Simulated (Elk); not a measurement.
CdSe under changes of volume

One of the cells (28.942 Å³/atom); the others are scaled copies at fixed shape and fractional positions:

```
CELL_PARAMETERS angstrom
0.00000 3.07027 3.07027
3.07027 0.00000 3.07027
3.07027 3.07027 0.00000
ATOMIC_POSITIONS crystal
Cd 0.00000 0.00000 0.00000
Se 0.25000 0.25000 0.25000
```

Measurements of this composition are mostly on another form, of space group No. 186.

- Program: Elk 11.2.3 (patched build)
- Functional: LDA
- Potentials or basis: APW+lo converged
- rgkmax: 10
- k mesh: 8 × 8 × 8
- Occupations: fermi-dirac, width 0.05 eV
- Spin: no spin polarisation

```tsv
volume (Å³/atom)	energy over the lowest point (meV/atom)	gap on the mesh (eV)
27.206	0.00	0.40
27.784	2.78	0.35
28.363	9.48	0.31
28.942	19.63	0.27
29.521	32.79	0.23
30.100	48.68	0.19
30.679	?	?
```

What does the run at 30.679 Å³/atom give?

Energy over the lowest point 66.92 meV/atom; gap on the mesh 0.16 eV.

Worked out: A Birch-Murnaghan fit of order 3 (a polynomial in V^(-2/3)) to the other rows has its minimum at 27.12 Å³/atom, just outside them, with B0 = V·E''(V) = 58 GPa and B' = 4.8. It gives 66.92 meV/atom at 30.679 Å³/atom, against the run's 66.92. 

Energies are extrapolated to zero smearing.

Caveats: some core charge leaks from the spheres.

Spin-orbit coupling on Cd, Se is left out.

Time and hardware: 7 timed runs behind this (LDA equation of state; inputs of 2 atoms) needed 2.5 to 2.8 min of wall time each (median 2.5 min), on 4 threads of Intel Xeon at 2.5 GHz (Skylake/Cascade Lake). Launch command: `OMP_NUM_THREADS=4 elk`. The hosts were shared with other jobs, which can slow a run.
